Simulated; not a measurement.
# Sb: one cell under several functionals

How much do pressure and electronic structure of Sb hang on the functional? The cell is held and solved under LDA, PBEsol, r²SCAN. Some runs scale the volume too.

Computed with an electronic-structure code (DFT, scalar-relativistic, functionals as named in each step, unless a step's input says otherwise).

**1. The system as given**

The structure is cubic, space group Pm-3m (No. 221). Conventional cell: a = 3.160 Å, b = 3.160 Å, c = 3.160 Å, α = 90.00°, β = 90.00°, γ = 90.00°. Around Sb (site symmetry m-3m) lie 6 Sb at 3.16 Å.

As a file:

```cif
data_structure
_symmetry_space_group_name_H-M 'P 1'
_symmetry_Int_Tables_number 1
_cell_length_a 3.1600
_cell_length_b 3.1600
_cell_length_c 3.1600
_cell_angle_alpha 90.000
_cell_angle_beta 90.000
_cell_angle_gamma 90.000
_cell_volume 31.55
loop_
_atom_site_label
_atom_site_type_symbol
_atom_site_fract_x
_atom_site_fract_y
_atom_site_fract_z
_atom_site_occupancy
Sb1 Sb 0.00000 0.00000 0.00000 1
```

**2. LDA, LAPW**

Contents of input.yaml:

```yaml
crystal:
  lattice:
    - [3.16, 0.0, 0.0]
    - [0.0, 3.16, 0.0]
    - [0.0, 0.0, 3.16]
  atoms:
    - { symbol: Sb, position: [0.0, 0.0, 0.0] }
kpoints:
  mp_grid: { grid: [13, 13, 13] }
  band_path:
    path:
      - [0.0, 0.0, 0.0]
      - [0.0, 0.5, 0.0]
      - [0.5, 0.5, 0.0]
      - [0.0, 0.0, 0.0]
      - [0.5, 0.5, 0.5]
      - [0.0, 0.5, 0.0]
      - [0.5, 0.5, 0.5]
      - [0.5, 0.5, 0.0]
    npoints: 5
scf:
  occupations: { method: fermi_dirac, width: 0.05 }
hamiltonian:
  xc: lda
  pseudopotentials: { kind: all_electron, lapw: { basis_error: 0.001 } }
output:
  forces: true
  stress: true
  eigenvalues: true
```

Command:

```sh
$ dft run input.yaml --threads 1 --pin off --max-ram 2048MiB --backend cpu --events-out ev --progress --plain --runs-dir out
```

The log of the run, cut to the lines that bear on the results:

```text
LAPW: plane waves up to 6.960 Å⁻¹, error target 1.0e-3 eV per atom; small_component_spin mean_spin; Sb in spheres of 1.580 Å, 23 of its electrons in bands, Dirac shells []
[...]
Pseudopotentials: kind: all_electron
Pseudopotential: Sb, LAPW, valence charge 23, Koelling and Harmon's equation, gaussian nucleus
Functional definition: SPW92
[...]
Crystal: 1 atoms, lattice volume = 31.554 Å³
Basis set: ecut = 184.54075183024275 eV, 179 PW (Γ), exchange–correlation at level 2
Bands: 16, of which v1, the nominal top of the filled ones, is band 12 counted from 1 (11 counted from 0)
Symmetry: 48 space group operations
Space group: Pm-3m (ITA 221), of the structure as read, at distance tolerance 3.2e-5 Å
k-points: 84 of 2197
[...]
SCF iter   1: F=—  HF=-176219.613710 eV  |F-HF|=—  |Δ(HF+E_count)|=         —  Δρ=8.19e-3  dr2=1.52e-2  ethr=6.63e-5  ⟨swp⟩=3.3  Hψ=9379  notcnv=0
[...]
SCF iter   6: F=-176219.607506 eV  HF=-176219.607506 eV  |F-HF|=3.78e-10  |Δ(HF+E_count)|=   2.05e-7  Δρ=1.83e-6  dr2=9.40e-10  ethr=9.27e-10  ⟨swp⟩=2.8  Hψ=3815  notcnv=0
[...]
NSCF: frozen V_eff on 36 k-points
SCF converged after 6 iterations
Free energy (F): -176219.607506 eV
[...]
E sigma→0 (E₀):  -176219.605986 eV
Entropy (-TS):   -0.003040 eV (-3.040 meV/atom)
Fermi energy:    11.371145 eV
[...]
--- Forces (eV/Å), atoms counted from 1 ---
  atom   1  Sb    -0.00000000     0.00000000    -0.00000000
[...]
--- Stress (GPa, compression-positive) ---
       -5.899303      -0.000000       0.000000
       -0.000000      -5.899303       0.000000
        0.000000       0.000000      -5.899303
  P = ⅓ Tr σ = -5.8993 GPa (-58.993 kbar)
--- Band table (eV; the first three rows and the last of 84) ---
  k-point 0: bands = ["-132.3821", "-85.5036", "-85.5036", "-85.5036", "-17.6421", "-17.6421", "-17.4937", "-17.4937", "-17.4937", "-0.6776", "14.4133", "14.4133", "14.4133", "18.5053", "18.5053", "19.1618"]
[...]
```

Run time: 13 s. Hardware: 1 thread of AMD EPYC 7R43 (Zen 3), shared host; peak memory 0.3 GiB.

Result: pressure -5.90 GPa; no gap.

**3. LDA, PAW**

Edit input.yaml of step 2 so:

```diff
@@ -24,3 +24,3 @@
   xc: lda
-  pseudopotentials: { kind: all_electron, lapw: { basis_error: 0.001 } }
+  pseudopotentials: { kind: paw }
 output:
@@ -29 +29,2 @@
   eigenvalues: true
+  efg: { contact_densities: true }
```

Command:

```sh
$ dft run input.yaml --threads 1 --pin off --max-ram 2048MiB --backend cpu --events-out ev --progress --plain --runs-dir out
```

The log of the run, cut to the lines that bear on the results:

```text
Sb: output.efg is read without spin–orbit coupling, which moves field gradients at and beside such atoms by some per cent and up to a factor of two; PAW files take it under magnetization.noncollinear and magnetization.spin_orbit
[...]
Pseudopotentials: kind: paw
Pseudopotential: Sb, paw, valence charge 15, recommended cutoff 420 eV (normal)
[... 1 set-up line as earlier in the session ...]
[...]
Crystal: 1 atoms, lattice volume = 31.554 Å³
Basis set: ecut = 420 eV, 619 PW (Γ)
Bands: 12, of which v1, the nominal top of the filled ones, is band 8 counted from 1 (7 counted from 0)
[... 2 set-up lines as earlier in the session ...]
k-points: 84 of 2197
[...]
SCF iter   1: F=—  HF=-6335.740635 eV  |F-HF|=—  |Δ(HF+E_count)|=         —  Δρ=5.96e-3  dr2=4.29e-3  ethr=1.77e-3  ⟨swp⟩=5.8  Hψ=5988  notcnv=0
[...]
NSCF: frozen V_eff on 36 k-points
SCF converged after 6 iterations
Free energy (F): -6335.737682 eV
[...]
E sigma→0 (E₀):  -6335.736163 eV
Entropy (-TS):   -0.003039 eV (-3.039 meV/atom)
Fermi energy:    8.843848 eV
[...]
--- Forces (eV/Å), atoms counted from 1 ---
  atom   1  Sb    -0.00000000     0.00000000    -0.00000000
[...]
--- Stress (GPa, compression-positive) ---
       -5.924862      -0.000000       0.000000
        0.000000      -5.924862       0.000000
        0.000000       0.000000      -5.924862
  P = ⅓ Tr σ = -5.9249 GPa (-59.249 kbar)
--- PAW observables at the nuclei: V_zz in 10²¹ V/m², potentials from the cell's mean, atoms counted from 1 ---
  atom   1  Sb V_zz =    +0.000000   η = 0.0000   by run symmetry: forbidden
            electrostatic potential = -8408.644603 V   contact ρ = 1344787.100882 e/Å³
--- Band table (eV; the first three rows and the last of 84) ---
  k-point 0: bands = ["-20.1918", "-20.1918", "-20.0441", "-20.0441", "-20.0441", "-3.2048", "11.8884", "11.8884", "11.8884", "15.9702", "15.9702", "16.6252"]
[...]
```

Wall time 5.8 s (1 thread of AMD EPYC 7R43 (Zen 3), shared host); peak memory 0.37 GiB.

Result: pressure -5.92 GPa; no gap.

**4. LDA, LAPW, volume × 1.04**

Contents of input.yaml:

```yaml
crystal:
  lattice:
    - [3.2015837161, 0.0, 0.0]
    - [0.0, 3.2015837161, 0.0]
    - [0.0, 0.0, 3.2015837161]
  atoms:
    - { symbol: Sb, position: [0.0, 0.0, 0.0] }
kpoints:
  mp_grid: { grid: [13, 13, 13] }
scf:
  occupations: { method: fermi_dirac, width: 0.05 }
hamiltonian:
  xc: lda
  pseudopotentials: { kind: all_electron, lapw: { basis_error: 0.001 } }
output:
  forces: true
  stress: true
  eigenvalues: true
```

Command:

```sh
$ dft run input.yaml --threads 1 --pin off --max-ram 2048MiB --backend cpu --events-out ev --progress --plain --runs-dir out
```

The log of the run, cut to the lines that bear on the results:

```text
LAPW: plane waves up to 6.836 Å⁻¹, error target 1.0e-3 eV per atom; small_component_spin mean_spin; Sb in spheres of 1.601 Å, 23 of its electrons in bands, Dirac shells []
[...]
[... 3 set-up lines as earlier in the session ...]
[...]
Crystal: 1 atoms, lattice volume = 32.817 Å³
Basis set: ecut = 178.0471065540417 eV, 179 PW (Γ), exchange–correlation at level 2
Bands: 16, of which v1, the nominal top of the filled ones, is band 12 counted from 1 (11 counted from 0)
[... 2 set-up lines as earlier in the session ...]
k-points: 84 of 2197
[...]
SCF iter   1: F=—  HF=-176219.561962 eV  |F-HF|=—  |Δ(HF+E_count)|=         —  Δρ=7.66e-3  dr2=1.33e-2  ethr=5.79e-5  ⟨swp⟩=3.2  Hψ=9401  notcnv=0
[...]
SCF iter   6: F=-176219.555605 eV  HF=-176219.555605 eV  |F-HF|=1.75e-10  |Δ(HF+E_count)|=   2.09e-7  Δρ=1.34e-6  dr2=5.58e-10  ethr=9.20e-10  ⟨swp⟩=2.8  Hψ=3818  notcnv=0
[...]
SCF converged after 6 iterations
Free energy (F): -176219.555605 eV
[...]
E sigma→0 (E₀):  -176219.554075 eV
Entropy (-TS):   -0.003062 eV (-3.062 meV/atom)
Fermi energy:    10.706225 eV
[...]
--- Forces (eV/Å), atoms counted from 1 ---
  atom   1  Sb     0.00000000     0.00000000     0.00000000
[...]
--- Stress (GPa, compression-positive) ---
       -7.214123      -0.000000       0.000000
       -0.000000      -7.214123       0.000000
        0.000000       0.000000      -7.214123
  P = ⅓ Tr σ = -7.2141 GPa (-72.141 kbar)
--- Band table (eV; the first three rows and the last of 84) ---
  k-point 0: bands = ["-133.0136", "-86.1344", "-86.1344", "-86.1344", "-18.2535", "-18.2535", "-18.1247", "-18.1247", "-18.1247", "-1.0606", "13.6580", "13.6580", "13.6580", "17.8005", "17.8005", "18.2737"]
[...]
```

It took 9.7 s on 1 thread of AMD EPYC 7R43 (Zen 3), shared host; peak memory 0.3 GiB.

Read from it: pressure -7.21 GPa; no gap.

**5. LDA, PAW, volume × 1.04**

Edit input.yaml of step 4 so:

```diff
@@ -13,3 +13,3 @@
   xc: lda
-  pseudopotentials: { kind: all_electron, lapw: { basis_error: 0.001 } }
+  pseudopotentials: { kind: paw }
 output:
@@ -18 +18,2 @@
   eigenvalues: true
+  efg: { contact_densities: true }
```

Command:

```sh
$ dft run input.yaml --threads 1 --pin off --max-ram 2048MiB --backend cpu --events-out ev --progress --plain --runs-dir out
```

The log of the run, cut to the lines that bear on the results:

```text
Sb: output.efg is read without spin–orbit coupling, which moves field gradients at and beside such atoms by some per cent and up to a factor of two; PAW files take it under magnetization.noncollinear and magnetization.spin_orbit
[...]
[... 3 set-up lines as earlier in the session ...]
[...]
Crystal: 1 atoms, lattice volume = 32.817 Å³
Basis set: ecut = 420 eV, 619 PW (Γ)
Bands: 12, of which v1, the nominal top of the filled ones, is band 8 counted from 1 (7 counted from 0)
[... 2 set-up lines as earlier in the session ...]
k-points: 84 of 2197
[...]
SCF iter   1: F=—  HF=-6335.688580 eV  |F-HF|=—  |Δ(HF+E_count)|=         —  Δρ=5.77e-3  dr2=4.23e-3  ethr=1.77e-3  ⟨swp⟩=5.8  Hψ=5990  notcnv=0
[...]
SCF converged after 6 iterations
Free energy (F): -6335.685628 eV
[...]
E sigma→0 (E₀):  -6335.684098 eV
Entropy (-TS):   -0.003059 eV (-3.059 meV/atom)
Fermi energy:    8.276450 eV
[...]
--- Forces (eV/Å), atoms counted from 1 ---
  atom   1  Sb    -0.00000000    -0.00000000    -0.00000000
[...]
--- Stress (GPa, compression-positive) ---
       -7.236308       0.000000       0.000000
        0.000000      -7.236308       0.000000
        0.000000       0.000000      -7.236308
  P = ⅓ Tr σ = -7.2363 GPa (-72.363 kbar)
--- PAW observables at the nuclei: V_zz in 10²¹ V/m², potentials from the cell's mean, atoms counted from 1 ---
  atom   1  Sb V_zz =    +0.000000   η = 0.0000   by run symmetry: forbidden
            electrostatic potential = -8407.995499 V   contact ρ = 1344789.222538 e/Å³
--- Band table (eV; the first three rows and the last of 84) ---
  k-point 0: bands = ["-20.7066", "-20.7066", "-20.5785", "-20.5785", "-20.5785", "-3.4902", "11.2304", "11.2304", "11.2304", "15.3635", "15.3635", "15.8350"]
[...]
```

It took 6.2 s on 1 thread of AMD EPYC 7R43 (Zen 3), shared host; peak memory 0.39 GiB.

Read from it: pressure -7.24 GPa; no gap.

**6. PBEsol, LAPW**

Contents of input.yaml:

```yaml
crystal:
  lattice:
    - [3.16, 0.0, 0.0]
    - [0.0, 3.16, 0.0]
    - [0.0, 0.0, 3.16]
  atoms:
    - { symbol: Sb, position: [0.0, 0.0, 0.0] }
kpoints:
  mp_grid: { grid: [13, 13, 13] }
  band_path:
    path:
      - [0.0, 0.0, 0.0]
      - [0.0, 0.5, 0.0]
      - [0.5, 0.5, 0.0]
      - [0.0, 0.0, 0.0]
      - [0.5, 0.5, 0.5]
      - [0.0, 0.5, 0.0]
      - [0.5, 0.5, 0.5]
      - [0.5, 0.5, 0.0]
    npoints: 5
scf:
  occupations: { method: fermi_dirac, width: 0.05 }
hamiltonian:
  xc: pbesol
  pseudopotentials: { kind: all_electron, lapw: { basis_error: 0.001 } }
output:
  forces: true
  stress: true
  eigenvalues: true
```

Command:

```sh
$ dft run input.yaml --threads 1 --pin off --max-ram 2048MiB --backend cpu --events-out ev --progress --plain --runs-dir out
```

The log of the run, cut to the lines that bear on the results:

```text
LAPW: plane waves up to 6.955 Å⁻¹, error target 1.0e-3 eV per atom; small_component_spin mean_spin; Sb in spheres of 1.580 Å, 23 of its electrons in bands, Dirac shells []
[...]
[... 2 set-up lines as earlier in the session ...]
Functional definition: PBEsol
[...]
Crystal: 1 atoms, lattice volume = 31.554 Å³
Basis set: ecut = 184.2907372124886 eV, 179 PW (Γ), exchange–correlation at level 2
Bands: 16, of which v1, the nominal top of the filled ones, is band 12 counted from 1 (11 counted from 0)
[... 2 set-up lines as earlier in the session ...]
k-points: 84 of 2197
[...]
SCF iter   1: F=—  HF=-176291.755775 eV  |F-HF|=—  |Δ(HF+E_count)|=         —  Δρ=8.13e-3  dr2=1.37e-2  ethr=5.93e-5  ⟨swp⟩=3.3  Hψ=9415  notcnv=0
[...]
SCF iter   6: F=-176291.751853 eV  HF=-176291.751853 eV  |F-HF|=6.98e-10  |Δ(HF+E_count)|=   3.85e-7  Δρ=1.08e-6  dr2=3.04e-10  ethr=7.67e-10  ⟨swp⟩=3.0  Hψ=3949  notcnv=0
[...]
NSCF: frozen V_eff on 36 k-points
SCF converged after 6 iterations
Free energy (F): -176291.751853 eV
[...]
E sigma→0 (E₀):  -176291.750346 eV
Entropy (-TS):   -0.003013 eV (-3.013 meV/atom)
Fermi energy:    11.551722 eV
[...]
--- Forces (eV/Å), atoms counted from 1 ---
  atom   1  Sb     0.00000000    -0.00000000     0.00000000
[...]
--- Stress (GPa, compression-positive) ---
       -4.896848      -0.000000       0.000000
       -0.000000      -4.896848       0.000000
        0.000000       0.000000      -4.896848
  P = ⅓ Tr σ = -4.8968 GPa (-48.968 kbar)
--- Band table (eV; the first three rows and the last of 84) ---
  k-point 0: bands = ["-132.5106", "-85.5329", "-85.5329", "-85.5329", "-17.5342", "-17.5342", "-17.3886", "-17.3886", "-17.3886", "-0.4785", "14.6200", "14.6200", "14.6200", "18.5718", "18.5718", "19.3030"]
[...]
```

Wall time 12 s (1 thread of AMD EPYC 7R43 (Zen 3), shared host); peak memory 0.3 GiB.

Read from it: pressure -4.90 GPa; no gap.

**7. PBEsol, PAW**

Edit input.yaml of step 6 so:

```diff
@@ -24,3 +24,3 @@
   xc: pbesol
-  pseudopotentials: { kind: all_electron, lapw: { basis_error: 0.001 } }
+  pseudopotentials: { kind: paw }
 output:
@@ -29 +29,2 @@
   eigenvalues: true
+  efg: { contact_densities: true }
```

Command:

```sh
$ dft run input.yaml --threads 1 --pin off --max-ram 2048MiB --backend cpu --events-out ev --progress --plain --runs-dir out
```

The log of the run, cut to the lines that bear on the results:

```text
Sb: output.efg is read without spin–orbit coupling, which moves field gradients at and beside such atoms by some per cent and up to a factor of two; PAW files take it under magnetization.noncollinear and magnetization.spin_orbit
[...]
[... 3 set-up lines as earlier in the session ...]
[...]
Crystal: 1 atoms, lattice volume = 31.554 Å³
Basis set: ecut = 420 eV, 619 PW (Γ), exchange–correlation on 48×48×48 points (8 copies of the dense FFT grid, shifted against one another)
Bands: 12, of which v1, the nominal top of the filled ones, is band 8 counted from 1 (7 counted from 0)
[... 2 set-up lines as earlier in the session ...]
k-points: 84 of 2197
[...]
NSCF: frozen V_eff on 36 k-points
SCF converged after 6 iterations
Free energy (F): -6408.024188 eV
[...]
E sigma→0 (E₀):  -6408.022681 eV
Entropy (-TS):   -0.003013 eV (-3.013 meV/atom)
Fermi energy:    9.026296 eV
[...]
--- Forces (eV/Å), atoms counted from 1 ---
  atom   1  Sb     0.00000000     0.00000000     0.00000000
[...]
--- Stress (GPa, compression-positive) ---
       -4.909569       0.000000       0.000000
        0.000000      -4.909569       0.000000
        0.000000       0.000000      -4.909569
  P = ⅓ Tr σ = -4.9096 GPa (-49.096 kbar)
--- PAW observables at the nuclei: V_zz in 10²¹ V/m², potentials from the cell's mean, atoms counted from 1 ---
  atom   1  Sb V_zz =    +0.000000   η = 0.0000   by run symmetry: forbidden
            electrostatic potential = -8408.708182 V   contact ρ = 1348198.411515 e/Å³
--- Band table (eV; the first three rows and the last of 84) ---
  k-point 0: bands = ["-20.0608", "-20.0608", "-19.9154", "-19.9154", "-19.9154", "-3.0040", "12.0965", "12.0965", "12.0965", "16.0414", "16.0414", "16.7675"]
[...]
```

Run time: 5.8 s. Hardware: 1 thread of AMD EPYC 7R43 (Zen 3), shared host; peak memory 0.41 GiB.

Read from it: pressure -4.91 GPa; no gap.

**8. PBEsol, LAPW, volume × 0.96**

Contents of input.yaml:

```yaml
crystal:
  lattice:
    - [3.117292062, 0.0, 0.0]
    - [0.0, 3.117292062, 0.0]
    - [0.0, 0.0, 3.117292062]
  atoms:
    - { symbol: Sb, position: [0.0, 0.0, 0.0] }
kpoints:
  mp_grid: { grid: [13, 13, 13] }
scf:
  occupations: { method: fermi_dirac, width: 0.05 }
hamiltonian:
  xc: pbesol
  pseudopotentials: { kind: all_electron, lapw: { basis_error: 0.001 } }
output:
  forces: true
  stress: true
  eigenvalues: true
```

Command:

```sh
$ dft run input.yaml --threads 1 --pin off --max-ram 2048MiB --backend cpu --events-out ev --progress --plain --runs-dir out
```

The log of the run, cut to the lines that bear on the results:

```text
LAPW: plane waves up to 7.085 Å⁻¹, error target 1.0e-3 eV per atom; small_component_spin mean_spin; Sb in spheres of 1.559 Å, 23 of its electrons in bands, Dirac shells []
[...]
[... 3 set-up lines as earlier in the session ...]
[...]
Crystal: 1 atoms, lattice volume = 30.292 Å³
Basis set: ecut = 191.27578552358926 eV, 179 PW (Γ), exchange–correlation at level 2
Bands: 16, of which v1, the nominal top of the filled ones, is band 12 counted from 1 (11 counted from 0)
[... 1 set-up line as earlier in the session ...]
Space group: Pm-3m (ITA 221), of the structure as read, at distance tolerance 3.1e-5 Å
k-points: 84 of 2197
[...]
SCF iter   1: F=—  HF=-176291.787504 eV  |F-HF|=—  |Δ(HF+E_count)|=         —  Δρ=8.71e-3  dr2=1.56e-2  ethr=6.79e-5  ⟨swp⟩=3.2  Hψ=9386  notcnv=0
[...]
SCF iter   6: F=-176291.783676 eV  HF=-176291.783676 eV  |F-HF|=9.02e-10  |Δ(HF+E_count)|=   3.97e-7  Δρ=1.38e-6  dr2=4.84e-10  ethr=8.20e-10  ⟨swp⟩=3.0  Hψ=3946  notcnv=0
[...]
SCF converged after 6 iterations
Free energy (F): -176291.783676 eV
[...]
E sigma→0 (E₀):  -176291.782298 eV
Entropy (-TS):   -0.002755 eV (-2.755 meV/atom)
Fermi energy:    12.270876 eV
[...]
--- Forces (eV/Å), atoms counted from 1 ---
  atom   1  Sb    -0.00000000     0.00000000    -0.00000000
[...]
--- Stress (GPa, compression-positive) ---
       -3.099978      -0.000000       0.000000
       -0.000000      -3.099978       0.000000
        0.000000       0.000000      -3.099978
  P = ⅓ Tr σ = -3.1000 GPa (-31.000 kbar)
--- Band table (eV; the first three rows and the last of 84) ---
  k-point 0: bands = ["-131.8285", "-84.8516", "-84.8516", "-84.8516", "-16.8752", "-16.8752", "-16.7065", "-16.7065", "-16.7065", "-0.0686", "15.4339", "15.4339", "15.4339", "19.3346", "19.3346", "20.2595"]
[...]
```

Wall time 7.1 s (1 thread of AMD EPYC 7R43 (Zen 3), shared host); peak memory 0.29 GiB.

Read from it: pressure -3.10 GPa; no gap.

**9. PBEsol, PAW, volume × 0.96**

Edit input.yaml of step 8 so:

```diff
@@ -13,3 +13,3 @@
   xc: pbesol
-  pseudopotentials: { kind: all_electron, lapw: { basis_error: 0.001 } }
+  pseudopotentials: { kind: paw }
 output:
@@ -18 +18,2 @@
   eigenvalues: true
+  efg: { contact_densities: true }
```

Command:

```sh
$ dft run input.yaml --threads 1 --pin off --max-ram 2048MiB --backend cpu --events-out ev --progress --plain --runs-dir out
```

The log of the run, cut to the lines that bear on the results:

```text
Sb: output.efg is read without spin–orbit coupling, which moves field gradients at and beside such atoms by some per cent and up to a factor of two; PAW files take it under magnetization.noncollinear and magnetization.spin_orbit
[...]
[... 3 set-up lines as earlier in the session ...]
[...]
Crystal: 1 atoms, lattice volume = 30.292 Å³
Basis set: ecut = 420 eV, 619 PW (Γ), exchange–correlation on 48×48×48 points (8 copies of the dense FFT grid, shifted against one another)
Bands: 12, of which v1, the nominal top of the filled ones, is band 8 counted from 1 (7 counted from 0)
[... 2 set-up lines as earlier in the session ...]
k-points: 84 of 2197
[...]
SCF converged after 7 iterations
Free energy (F): -6408.056093 eV
[...]
E sigma→0 (E₀):  -6408.054713 eV
Entropy (-TS):   -0.002760 eV (-2.760 meV/atom)
Fermi energy:    9.640009 eV
[...]
--- Forces (eV/Å), atoms counted from 1 ---
  atom   1  Sb    -0.00000000     0.00000000    -0.00000000
[...]
--- Stress (GPa, compression-positive) ---
       -3.114816       0.000000       0.000000
        0.000000      -3.114816       0.000000
        0.000000       0.000000      -3.114816
  P = ⅓ Tr σ = -3.1148 GPa (-31.148 kbar)
--- PAW observables at the nuclei: V_zz in 10²¹ V/m², potentials from the cell's mean, atoms counted from 1 ---
  atom   1  Sb V_zz =    +0.000000   η = 0.0000   by run symmetry: forbidden
            electrostatic potential = -8409.410469 V   contact ρ = 1348195.923202 e/Å³
--- Band table (eV; the first three rows and the last of 84) ---
  k-point 0: bands = ["-19.5065", "-19.5065", "-19.3380", "-19.3380", "-19.3380", "-2.6998", "12.8049", "12.8049", "12.8049", "16.6982", "16.6982", "17.6181"]
[...]
```

It took 4.7 s on 1 thread of AMD EPYC 7R43 (Zen 3), shared host; peak memory 0.37 GiB.

In short: pressure -3.11 GPa; no gap.

(Continued in part 2 of 2.)
